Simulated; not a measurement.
# Al2Cu: a line through an energy map, part 2 of 2

Aim: follow the energy of Al2Cu (Fm-3m, No. 225; 9 atoms in the cell) along one coordinate, slide along a1, with the other held at slide along a2 = 0.000.

DFT LDA, scalar-relativistic, plane waves, PAW. The steps go on from the part before.

**7. Point (7/9, 0/9) of the map's two axes**

input.yaml

```yaml
crystal:
  lattice:
    - [-2.0046693342, 2.0046693342, -2.8351068707]
    - [-4.0093386685, 0.0, 0.0]
    - [-1.55918726, 9.5778645968, 3.4651306197]
  atoms:
    - { symbol: Al, position: [-0.0972222222, 0.0, 0.125] }
    - { symbol: Al, position: [0.3101851852, 0.6666666667, 0.4583333333] }
    - { symbol: Al, position: [-0.2824074074, 0.3333333333, 0.7916666667] }
    - { symbol: Al, position: [-0.0787037037, 0.6666666667, 0.9583333333] }
    - { symbol: Al, position: [0.1064814815, 0.3333333333, 0.2916666667] }
    - { symbol: Al, position: [-0.4861111111, 0.0, 0.625] }
    - { symbol: Cu, position: [0.3009259259, 0.3333333333, 0.0416666667] }
    - { symbol: Cu, position: [-0.2916666667, 0.0, 0.375] }
    - { symbol: Cu, position: [0.1157407407, 0.6666666667, 0.7083333333] }
basis:
  ecutwfc: 520.0
kpoints:
  mp_grid: { grid: [11, 11, 4] }
hamiltonian:
  xc: lda
  pseudopotentials: { kind: paw, paw: { folder: soft_1 } }
scf:
  occupations: { method: gaussian, width: 0.15 }
output:
  forces: true
  stress: true
  eigenvalues: true
```

The run is started by

```console
dft run input.yaml --threads 4 --pin off --max-ram 8192MiB --backend cpu --events-out ev --progress --plain --runs-dir out
```

The program printed, shortened:

```text
Warning: <dir> the record states the generating functional pbe (its physics header spells it `PBE`), which answers neither for hamiltonian.xc's functional nor for the lda family's — results may be inconsistent (PPs are generated against a specific XC)
[...]
Warning: RAYON_NUM_THREADS=4 ignored (pool sized by the plan → 4); use --threads N
[...]
Pseudopotentials: kind: paw
Pseudopotential: Al, paw, valence charge 3, recommended cutoff 420 eV (normal), <dir>
Pseudopotential: Cu, paw, valence charge 19, recommended cutoff 420 eV (normal), <dir>
Functional definition: SPW92
[...]
Crystal: 9 atoms, lattice volume = 136.721 Å³
Basis set: ecut = 520 eV, 3707 PW (Γ)
Bands: 47, of which v1, the nominal top of the filled ones, is band 38 counted from 1 (37 counted from 0)
Symmetry: 1 space group operations
Space group: P1 (ITA 1), of the structure as read, at distance tolerance 5.2e-5 Å
k-points: 243 of 484 (time reversal used)
[...]
SCF iter   1: F=—  HF=-22754.396130 eV  |F-HF|=—  |Δ(HF+E_count)|=         —  Δρ=3.30e-1  dr2=1.00e2  ethr=3.10e-3  ⟨swp⟩=8.9  Hψ=53458  notcnv=0  defer=5
[...]
SCF iter  12: F=-22743.414829 eV  HF=-22743.414829 eV  |F-HF|=9.12e-8  |Δ(HF+E_count)|=   9.83e-8  Δρ=5.46e-6  dr2=6.73e-8  ethr=1.33e-10  ⟨swp⟩=10.7  Hψ=60669  notcnv=0
[...]
SCF converged after 12 iterations
Free energy (F): -22743.414829 eV
[...]
E sigma→0 (E₀):  -22743.400149 eV
Entropy (-TS):   -0.029359 eV (-3.262 meV/atom)
Fermi energy:    9.469537 eV
[...]
--- Forces (eV/Å), atoms counted from 1 ---
  atom   1  Al    -1.71490317     1.78895970     0.43713239
  atom   2  Al    -0.01933607     0.02075280     0.00717513
  atom   3  Al     0.16620874    -0.00472387     0.23441756
  atom   4  Al    -0.45334594    -9.83611053     3.86009778
  atom   5  Al    -0.00085921     0.10704389    -0.03549951
  atom   6  Al     0.00869817     0.00779286     0.01038380
  atom   7  Cu     1.97342003     7.91650342    -4.63097504
  atom   8  Cu     0.04032029    -0.04165962    -0.03762416
[...]
--- Stress (GPa, compression-positive) ---
        3.046705       0.251769      -4.048454
        0.251769      18.995570      -7.509720
       -4.048454      -7.509721       1.701661
  P = ⅓ Tr σ = 7.9146 GPa (79.146 kbar)
--- Band table (eV; the first three rows and the last of 243) ---
[...]
```

Wall time 71 s (4 threads of Arm Neoverse V1, shared host); peak memory 1.5 GiB.

On the map this point reads 211 meV/Å².

**8. Grid point (8/9, 0/9) of the map's two axes**

input.yaml

```yaml
crystal:
  lattice:
    - [-2.0046693342, 2.0046693342, -2.8351068707]
    - [-4.0093386685, 0.0, 0.0]
    - [-1.7819282971, 9.800605634, 3.1501187452]
  atoms:
    - { symbol: Al, position: [-0.1111111111, 0.0, 0.125] }
    - { symbol: Al, position: [0.2592592593, 0.6666666667, 0.4583333333] }
    - { symbol: Al, position: [-0.3703703704, 0.3333333333, 0.7916666667] }
    - { symbol: Al, position: [-0.1851851852, 0.6666666667, 0.9583333333] }
    - { symbol: Al, position: [0.0740740741, 0.3333333333, 0.2916666667] }
    - { symbol: Al, position: [-0.5555555556, 0.0, 0.625] }
    - { symbol: Cu, position: [0.2962962963, 0.3333333333, 0.0416666667] }
    - { symbol: Cu, position: [-0.3333333333, 0.0, 0.375] }
    - { symbol: Cu, position: [0.037037037, 0.6666666667, 0.7083333333] }
basis:
  ecutwfc: 520.0
kpoints:
  mp_grid: { grid: [11, 11, 4] }
hamiltonian:
  xc: lda
  pseudopotentials: { kind: paw, paw: { folder: soft_1 } }
scf:
  occupations: { method: gaussian, width: 0.15 }
output:
  forces: true
  stress: true
  eigenvalues: true
```

The run is started by

```console
dft run input.yaml --threads 4 --pin off --max-ram 8192MiB --backend cpu --events-out ev --progress --plain --runs-dir out
```

The program printed, shortened:

```text
Warning: <dir> the record states the generating functional pbe (its physics header spells it `PBE`), which answers neither for hamiltonian.xc's functional nor for the lda family's — results may be inconsistent (PPs are generated against a specific XC)
[...]
Warning: RAYON_NUM_THREADS=4 ignored (pool sized by the plan → 4); use --threads N
[...]
[... 4 set-up lines as earlier in the session ...]
[...]
Crystal: 9 atoms, lattice volume = 136.721 Å³
Basis set: ecut = 520 eV, 3695 PW (Γ)
Bands: 47, of which v1, the nominal top of the filled ones, is band 38 counted from 1 (37 counted from 0)
[... 2 set-up lines as earlier in the session ...]
k-points: 243 of 484 (time reversal used)
[...]
SCF iter   1: F=—  HF=-22757.067470 eV  |F-HF|=—  |Δ(HF+E_count)|=         —  Δρ=3.41e-1  dr2=1.06e2  ethr=3.10e-3  ⟨swp⟩=9.1  Hψ=53038  notcnv=0  defer=5
[...]
SCF iter  14: F=-22745.751354 eV  HF=-22745.751354 eV  |F-HF|=3.23e-9  |Δ(HF+E_count)|=   5.75e-9  Δρ=8.53e-7  dr2=1.59e-9  ethr=9.99e-12  ⟨swp⟩=3.0  Hψ=30623  notcnv=0
[...]
SCF converged after 14 iterations
Free energy (F): -22745.751354 eV
[...]
E sigma→0 (E₀):  -22745.737743 eV
Entropy (-TS):   -0.027222 eV (-3.025 meV/atom)
Fermi energy:    9.462003 eV
[...]
--- Forces (eV/Å), atoms counted from 1 ---
  atom   1  Al    -0.54877736     0.56156611    -0.12078160
  atom   2  Al    -0.00614054     0.00622242    -0.00434913
  atom   3  Al     0.06995014    -0.01115950     0.11178249
  atom   4  Al     0.58539022    -2.61000661     1.64828132
  atom   5  Al    -0.01961913     0.03911849    -0.04297747
  atom   6  Al     0.00259101     0.00408016     0.00782360
  atom   7  Cu    -0.10436440     2.01938998    -1.64995610
  atom   8  Cu     0.01107880    -0.00965377    -0.00741550
[...]
--- Stress (GPa, compression-positive) ---
        0.017550      -1.011284      -1.374660
       -1.011284       6.084037      -3.120196
       -1.374660      -3.120196      -0.341151
  P = ⅓ Tr σ = 1.9201 GPa (19.201 kbar)
--- Band table (eV; the first three rows and the last of 243) ---
[...]
```

Run time: 83 s. Hardware: 4 threads of Arm Neoverse V1, shared host; peak memory 1.5 GiB.

On the map this point reads 43 meV/Å².

**9. Changing settings: mp_grid.grid [6, 6, 2], occupations.method fermi_dirac**

input.yaml: that of step 8 with these lines changed.

```diff
@@ -18,3 +18,3 @@
 kpoints:
-  mp_grid: { grid: [11, 11, 4] }
+  mp_grid: { grid: [6, 6, 2] }
 hamiltonian:
@@ -23,6 +23,6 @@
 scf:
-  occupations: { method: gaussian, width: 0.15 }
+  occupations: { method: fermi_dirac, width: 0.15 }
 output:
   forces: true
+  eigenvalues: true
   stress: true
-  eigenvalues: true
```

The run is started by

```console
dft run input.yaml --threads 4 --pin off --max-ram 8192MiB --backend cpu --events-out ev --progress --plain --runs-dir out
```

The program printed, shortened:

```text
Warning: <dir> the record states the generating functional pbe (its physics header spells it `PBE`), which answers neither for hamiltonian.xc's functional nor for the lda family's — results may be inconsistent (PPs are generated against a specific XC)
[...]
Warning: RAYON_NUM_THREADS=4 ignored (pool sized by the plan → 4); use --threads N
band count auto-derived: 48 (N_el = 75.0; filled up to band 38; 47 by the electrons, moments and atoms)
[...]
[... 4 set-up lines as earlier in the session ...]
[...]
Crystal: 9 atoms, lattice volume = 136.721 Å³
Basis set: ecut = 520 eV, 3695 PW (Γ)
Bands: 48, of which v1, the nominal top of the filled ones, is band 38 counted from 1 (37 counted from 0)
[... 2 set-up lines as earlier in the session ...]
k-points: 40 of 72 (time reversal used)
[...]
SCF iter  12: F=-22745.852982 eV  HF=-22745.852982 eV  |F-HF|=6.50e-8  |Δ(HF+E_count)|=   7.19e-8  Δρ=6.10e-6  dr2=4.07e-8  ethr=1.33e-10  ⟨swp⟩=2.2  Hψ=7005  notcnv=0
[...]
SCF converged after 12 iterations
Free energy (F): -22745.852982 eV
[...]
E sigma→0 (E₀):  -22745.768915 eV
Entropy (-TS):   -0.168133 eV (-18.681 meV/atom)
Fermi energy:    9.475815 eV
[...]
--- Forces (eV/Å), atoms counted from 1 ---
  atom   1  Al    -0.55517843     0.55812534    -0.13349812
  atom   2  Al     0.00528903    -0.01979965    -0.01009649
  atom   3  Al     0.05540385    -0.04085299     0.07558092
  atom   4  Al     0.59888933    -2.61018909     1.66257080
  atom   5  Al    -0.01750004     0.06535325    -0.02166559
  atom   6  Al     0.00008561     0.02940492     0.02286455
  atom   7  Cu    -0.10083961     2.02318733    -1.63697045
  atom   8  Cu    -0.00021024    -0.00601615    -0.01358561
[...]
--- Stress (GPa, compression-positive) ---
       -0.005858      -1.249573      -1.672994
       -1.249573       6.401751      -2.725036
       -1.672994      -2.725036      -0.516651
  P = ⅓ Tr σ = 1.9597 GPa (19.597 kbar)
--- Band table (eV; the first three rows and the last of 40) ---
[...]
```

Wall time 12 s (4 threads of Arm Neoverse V1, shared host); peak memory 0.58 GiB.

| run | ending | energy change | pressure (GPa) | gap (eV) | force (eV/Å) | cycles | time |
| --- | --- | --- | --- | --- | --- | --- | --- |
| step 8 | converged | 0 | 1.9 | 0.00 | 3.14 | 14 | 83 s |
| variant | converged | -3.5 meV/atom (σ→0) | 2.0 | 0.00 | 3.15 | 12 | 12 s |

Changing the k-point mesh and smearing moves the energy by -3.5 meV/atom (σ→0 values). More than one kind of setting changed, and this run alone doesn't tell their shares apart. Cost: 12 SCF cycles against 14, 12 s against 83 s. These settings are too coarse to quote as the system's properties.

**10. The line in numbers**

The summary covers parts 1 to 2.

| slide along a1 | step | energy (meV/Å²) | slope (meV/Å² per unit fraction) | pressure (GPa) | largest force on an atom (eV/Å) |
| --- | --- | --- | --- | --- | --- |
| 0.000 | – | 0 | 0 | 0.0 | 0.0 |
| 0.111 | 3 | 44 | 851 | 1.9 | 3.1 |
| 0.222 | 4 | 211 | 2246 | 7.9 | 10.6 |
| 0.333 | 6 | 531 | 3272 | 16.6 | 22.7 |
| 0.667 | – | 531 | – | 16.6 | 22.7 |
| 0.778 | 7 | 211 | −2249 | 7.9 | 10.6 |
| 0.889 | 8 | 43 | −853 | 1.9 | 3.1 |

Energies count from the perfect crystal. Rows without a step come from runs not printed here or follow by symmetry. Slopes come from the forces (and the stress, where the cell changes), not from differences of energies.

| run | outcome |
| --- | --- |
| step 5, run with mixing.algorithm broyden, mixing.beta 0.2, ecutwfc left out (against step 4) | +0.5 meV/atom |
| step 9, run with mp_grid.grid [6, 6, 2], occupations.method fermi_dirac (against step 8) | -3.5 meV/atom |

In words: The lowest point of the line is at 0.000, 0 meV/Å² from the zero. The highest point computed, at 0.333, lies 531 meV/Å² above the lowest. This is one cut through a surface in two coordinates; it holds the lowest point sampled, which need not be a minimum. Where forces pass 15 eV/Å atoms stand far too close, the PAW spheres overlap strongly and those numbers are rough.
